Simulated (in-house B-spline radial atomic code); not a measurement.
# Fr⁵²⁺: binding energies from hole states

How tightly is each shell of Fr⁵²⁺ bound, and how much do the other electrons relax when one leaves?

Method: Dirac-Hartree-Fock, average of configuration, Fermi nucleus, basis-set limit. Code: in-house B-spline radial atomic code version 1.

### Step 1. What is computed

| Quantity | Value |
| --- | --- |
| element | francium (Z = 87) |
| charge | +52 |
| electrons | 35 |
| configuration | [Ar] 3d10 4s2 4p5 |
| Hamiltonian | Dirac-Coulomb |
| nucleus | Fermi, rms radius 5.695 fm |

The outer shells:

[Ar] 3d10 4s2 4p5
```
[Ar] core
3d [↑↓][↑↓][↑↓][↑↓][↑↓]
4s [↑↓]
4p [↑↓][↑↓][↑ ]
```

The boxes draw the filling by Hund's rule, which heavy ions in jj coupling don't follow; these runs average over all states of the configuration.

Input settings:

```ini
Z = 87
electrons = 35.0
configuration = [Ar] 3d10 4s2 4p5
hamiltonian = dirac
method = hf
spin_polarised = False
nucleus = fermi
rms_radius = 5.6951
mass_number = 223
atomic_mass = 223.019734241
speed_of_light = 137.035999084
```

The reference is known from an earlier run: -22282.247807 hartree in all. Up to eight levels, counted from the top:

| orbital | occupation | energy (eV) | <r> (bohr) |
| --- | --- | --- | --- |
| 3s1/2 | 2 | -7393.56 | 0.1572 |
| 3p1/2 | 2 | -7071.88 | 0.1482 |
| 3p3/2 | 4 | -6377.41 | 0.1642 |
| 3d3/2 | 4 | -5874.54 | 0.1420 |
| 3d5/2 | 6 | -5729.83 | 0.1468 |
| 4s1/2 | 2 | -3499.07 | 0.3161 |
| 4p1/2 | 1.66667 | -3350.79 | 0.3114 |
| 4p3/2 | 3.33333 | -3122.26 | 0.3344 |

### Step 2. The 1s hole

The settings differ from step 1 so:

```diff
@@ -1,4 +1,4 @@
 Z = 87
-electrons = 35.0
-configuration = [Ar] 3d10 4s2 4p5
+electrons = 34.0
+configuration = 1s1 2s2 2p6 3s2 3p6 3d10 4s2 4p5
 hamiltonian = dirac
```

Results of the run (chosen fields of its result record, rounded):

```text
status: converged
iterations: 8
energy [hartree]: {"total": -18438.3643027, "kinetic": 21929.4898058, "nuclear": -43856.1275274, "coulomb": 3730.30070451, "exact_exchange": -242.027285644}
breit [hartree]: {"gaunt": 16.77507, "retardation": -2.188011, "frequency_dependence": -0.4165492}
qed [hartree]: {"self_energy": 16.71694, "uehling": -3.708784, "wichmann_kroll": 0.1845126}
recoil [hartree]: 0.03043117
total_with_corrections [hartree]: -18410.9706909
orbitals [hartree, bohr; first row names the columns]:
  - ["name", "occ", "eps", "<r>"]
  - ["1s1/2", 1.0, -3906.413, 0.014774]
  - ["2s1/2", 2.0, -811.25611, 0.060809]
  - ["2p1/2", 2.0, -788.94241, 0.049407]
  - ["2p3/2", 4.0, -677.20788, 0.058903]
  - ["3s1/2", 2.0, -279.33929, 0.15545]
  - ["3p1/2", 2.0, -268.41532, 0.14598]
  - ["3p3/2", 4.0, -241.74934, 0.16195]
  - ["3d3/2", 4.0, -223.23314, 0.1398]
  - ["3d5/2", 6.0, -217.61333, 0.14465]
  - ["4s1/2", 2.0, -132.66855, 0.31194]
  - ["4p1/2", 1.6667, -127.47069, 0.30638]
  - ["4p3/2", 3.3333, -118.66261, 0.32941]
sum_r [bohr^k]: {"-1": 504.1505, "1": 5.381127, "2": 1.302559}
energy_minus_base [hartree]: 3843.8835
energy_minus_base_with_corrections [hartree]: 3821.53335
```

It took 0.47 s on 1 thread, shared host.

energy_minus_base is the energy less that of the reference run.

### Step 3. The 2s hole

The settings differ from step 2 so:

```diff
@@ -2,3 +2,3 @@
 electrons = 34.0
-configuration = 1s1 2s2 2p6 3s2 3p6 3d10 4s2 4p5
+configuration = 1s2 2s1 2p6 3s2 3p6 3d10 4s2 4p5
 hamiltonian = dirac
```

Results of the run:

```text
status: converged
iterations: 8
energy [hartree]: {"total": -21489.6808271, "kinetic": 25773.6759968, "nuclear": -50855.0095125, "coulomb": 3876.12298563, "exact_exchange": -284.470297075}
breit [hartree]: {"gaunt": 31.00108, "retardation": -3.222756, "frequency_dependence": -0.7882235}
qed [hartree]: {"self_energy": 25.17125, "uehling": -5.780327, "wichmann_kroll": 0.2884407}
recoil [hartree]: 0.03238095
total_with_corrections [hartree]: -21442.9789808
orbitals [hartree, bohr; first row names the columns]:
  - ["name", "occ", "eps", "<r>"]
  - ["1s1/2", 2.0, -3863.8659, 0.014802]
  - ["2s1/2", 1.0, -806.5055, 0.061339]
  - ["2p1/2", 2.0, -779.51325, 0.049887]
  - ["2p3/2", 4.0, -671.13767, 0.059313]
  - ["3s1/2", 2.0, -278.06532, 0.15598]
  - ["3p1/2", 2.0, -266.88038, 0.14681]
  - ["3p3/2", 4.0, -240.79302, 0.16259]
  - ["3d3/2", 4.0, -222.97053, 0.14014]
  - ["3d5/2", 6.0, -217.42829, 0.14493]
  - ["4s1/2", 2.0, -132.27203, 0.31283]
  - ["4p1/2", 1.6667, -126.99094, 0.30757]
  - ["4p3/2", 3.3333, -118.35081, 0.3303]
sum_r [bohr^k]: {"-1": 584.6288, "1": 5.353312, "2": 1.306575}
energy_minus_base [hartree]: 792.566979
energy_minus_base_with_corrections [hartree]: 789.525055
```

Run time: 0.47 s. Hardware: 1 thread, shared host.

### Step 4. The 2p1/2 hole

In configurations, a minus sign after the shell means j = l − 1/2 and a plus sign j = l + 1/2; the count of electrons follows.

The settings differ from step 3 so:

```diff
@@ -2,3 +2,3 @@
 electrons = 34.0
-configuration = 1s2 2s1 2p6 3s2 3p6 3d10 4s2 4p5
+configuration = 1s2 2s2 2p-1 2p+4 3s2 3p6 3d10 4s2 4p5
 hamiltonian = dirac
```

Results of the run:

```text
status: converged
iterations: 8
energy [hartree]: {"total": -21516.6560474, "kinetic": 25816.7756795, "nuclear": -50901.3704854, "coulomb": 3853.27886779, "exact_exchange": -285.340109347}
breit [hartree]: {"gaunt": 29.71101, "retardation": -3.07447, "frequency_dependence": -0.7701388}
qed [hartree]: {"self_energy": 26.65806, "uehling": -6.112363, "wichmann_kroll": 0.3037219}
recoil [hartree]: 0.03501265
total_with_corrections [hartree]: -21469.905208
orbitals [hartree, bohr; first row names the columns]:
  - ["name", "occ", "eps", "<r>"]
  - ["1s1/2", 2.0, -3868.2886, 0.014791]
  - ["2s1/2", 2.0, -806.31014, 0.061123]
  - ["2p1/2", 1.0, -782.85948, 0.050061]
  - ["2p3/2", 4.0, -673.34041, 0.059213]
  - ["3s1/2", 2.0, -278.48475, 0.1559]
  - ["3p1/2", 2.0, -266.81718, 0.14665]
  - ["3p3/2", 4.0, -241.06296, 0.16241]
  - ["3d3/2", 4.0, -222.91583, 0.14015]
  - ["3d5/2", 6.0, -217.59283, 0.14477]
  - ["4s1/2", 2.0, -132.39334, 0.31258]
  - ["4p1/2", 1.6667, -126.98823, 0.30752]
  - ["4p3/2", 3.3333, -118.43669, 0.33006]
sum_r [bohr^k]: {"-1": 585.1674, "1": 5.360617, "2": 1.306172}
energy_minus_base [hartree]: 765.591759
energy_minus_base_with_corrections [hartree]: 762.598828
```

Run time: 0.48 s. Hardware: 1 thread, shared host.

Radial density 4πr²n(r) and radial functions P(r) = rR(r):

| r (bohr) | 4πr²n | 2p3/2 | 4p3/2 |
| --- | --- | --- | --- |
| 0.00118 | 21.34 | 0.0249 | 0.0081 |
| 0.00169 | 34.08 | 0.0481 | 0.0157 |
| 0.00243 | 52.53 | 0.0927 | 0.0303 |
| 0.00349 | 76.35 | 0.1760 | 0.0573 |
| 0.00501 | 102.4 | 0.3274 | 0.1063 |
| 0.00721 | 122.8 | 0.5945 | 0.1918 |
| 0.0104 | 127.3 | 1.0400 | 0.3318 |
| 0.0149 | 114.8 | 1.7008 | 0.5308 |
| 0.0214 | 105.7 | 2.5727 | 0.7664 |
| 0.0307 | 124.9 | 3.4624 | 0.9277 |
| 0.0442 | 148.5 | 3.9584 | 0.7893 |
| 0.0635 | 129.2 | 3.5779 | 0.1250 |
| 0.0912 | 123.9 | 2.3285 | -0.8840 |
| 0.131 | 148.1 | 0.9573 | -1.2710 |
| 0.188 | 85.66 | 0.2090 | -0.0666 |
| 0.271 | 40.98 | 0.0181 | 1.7581 |
| 0.389 | 22.71 | 0.0003 | 1.8453 |
| 0.559 | 2.256 | -0.0001 | 0.6417 |
| 0.804 | 0.01830 | 0.0000 | 0.0626 |
| 1.16 | 4.433e-06 | 0.0000 | 0.0010 |

On the record's full grid the radial density has clear maxima near r = 0.0086, 0.044, 0.13 bohr.

X-ray form factor of the spherical density:

| sinθ/λ (1/Å) | f (electrons) |
| --- | --- |
| 0 | 34.000 |
| 0.1 | 33.904 |
| 0.2 | 33.619 |
| 0.3 | 33.153 |
| 0.4 | 32.521 |
| 0.6 | 30.833 |
| 0.8 | 28.735 |
| 1 | 26.424 |
| 1.4 | 21.838 |
| 1.8 | 17.958 |
| 2.5 | 13.114 |
| 4 | 7.031 |
| 6 | 4.358 |

### Step 5. The 2p3/2 hole

The settings differ from step 4 so:

```diff
@@ -2,3 +2,3 @@
 electrons = 34.0
-configuration = 1s2 2s2 2p-1 2p+4 3s2 3p6 3d10 4s2 4p5
+configuration = 1s2 2s2 2p-2 2p+3 3s2 3p6 3d10 4s2 4p5
 hamiltonian = dirac
```

Results of the run:

```text
status: converged
iterations: 8
energy [hartree]: {"total": -21623.758657, "kinetic": 26211.22138, "nuclear": -51421.583602, "coulomb": 3874.63866296, "exact_exchange": -288.035097859}
breit [hartree]: {"gaunt": 30.8282, "retardation": -3.071399, "frequency_dependence": -0.6094918}
qed [hartree]: {"self_energy": 26.6163, "uehling": -6.15841, "wichmann_kroll": 0.3064068}
recoil [hartree]: 0.03436845
total_with_corrections [hartree]: -21575.8126792
orbitals [hartree, bohr; first row names the columns]:
  - ["name", "occ", "eps", "<r>"]
  - ["1s1/2", 2.0, -3863.8807, 0.014796]
  - ["2s1/2", 2.0, -805.20092, 0.061173]
  - ["2p1/2", 2.0, -780.60016, 0.049882]
  - ["2p3/2", 3.0, -672.40303, 0.059593]
  - ["3s1/2", 2.0, -278.30357, 0.156]
  - ["3p1/2", 2.0, -266.96055, 0.14677]
  - ["3p3/2", 4.0, -240.72843, 0.16242]
  - ["3d3/2", 4.0, -223.05054, 0.14007]
  - ["3d5/2", 6.0, -217.34905, 0.14498]
  - ["4s1/2", 2.0, -132.33582, 0.31272]
  - ["4p1/2", 1.6667, -127.01424, 0.30751]
  - ["4p3/2", 3.3333, -118.34457, 0.33026]
sum_r [bohr^k]: {"-1": 591.1473, "1": 5.354723, "2": 1.306587}
energy_minus_base [hartree]: 658.48915
energy_minus_base_with_corrections [hartree]: 656.691357
```

Run time: 0.46 s. Hardware: 1 thread, shared host.

### Step 6. The 3s hole

The settings differ from step 5 so:

```diff
@@ -2,3 +2,3 @@
 electrons = 34.0
-configuration = 1s2 2s2 2p-2 2p+3 3s2 3p6 3d10 4s2 4p5
+configuration = 1s2 2s2 2p6 3s1 3p6 3d10 4s2 4p5
 hamiltonian = dirac
```

Results of the run:

```text
status: converged
iterations: 8
energy [hartree]: {"total": -22010.7324562, "kinetic": 26524.5022442, "nuclear": -52218.6973543, "coulomb": 3981.76070802, "exact_exchange": -298.298054124}
breit [hartree]: {"gaunt": 32.53229, "retardation": -3.358817, "frequency_dependence": -0.7686918}
qed [hartree]: {"self_energy": 26.37296, "uehling": -6.05949, "wichmann_kroll": 0.3018071}
recoil [hartree]: 0.03335542
total_with_corrections [hartree]: -21961.6790471
orbitals [hartree, bohr; first row names the columns]:
  - ["name", "occ", "eps", "<r>"]
  - ["1s1/2", 2.0, -3853.7364, 0.014801]
  - ["2s1/2", 2.0, -799.77922, 0.061384]
  - ["2p1/2", 2.0, -773.402, 0.050077]
  - ["2p3/2", 4.0, -665.95175, 0.059536]
  - ["3s1/2", 1.0, -277.04251, 0.1571]
  - ["3p1/2", 2.0, -264.75551, 0.14762]
  - ["3p3/2", 4.0, -238.98946, 0.1635]
  - ["3d3/2", 4.0, -221.18159, 0.14119]
  - ["3d5/2", 6.0, -215.79255, 0.14595]
  - ["4s1/2", 2.0, -131.82918, 0.31343]
  - ["4p1/2", 1.6667, -126.52079, 0.30867]
  - ["4p3/2", 3.3333, -117.93242, 0.33139]
sum_r [bohr^k]: {"-1": 600.3079, "1": 5.283438, "2": 1.294235}
energy_minus_base [hartree]: 271.51535
energy_minus_base_with_corrections [hartree]: 270.824989
```

Run time: 0.46 s. Hardware: 1 thread, shared host.

(Continued in part 2 of 2.)
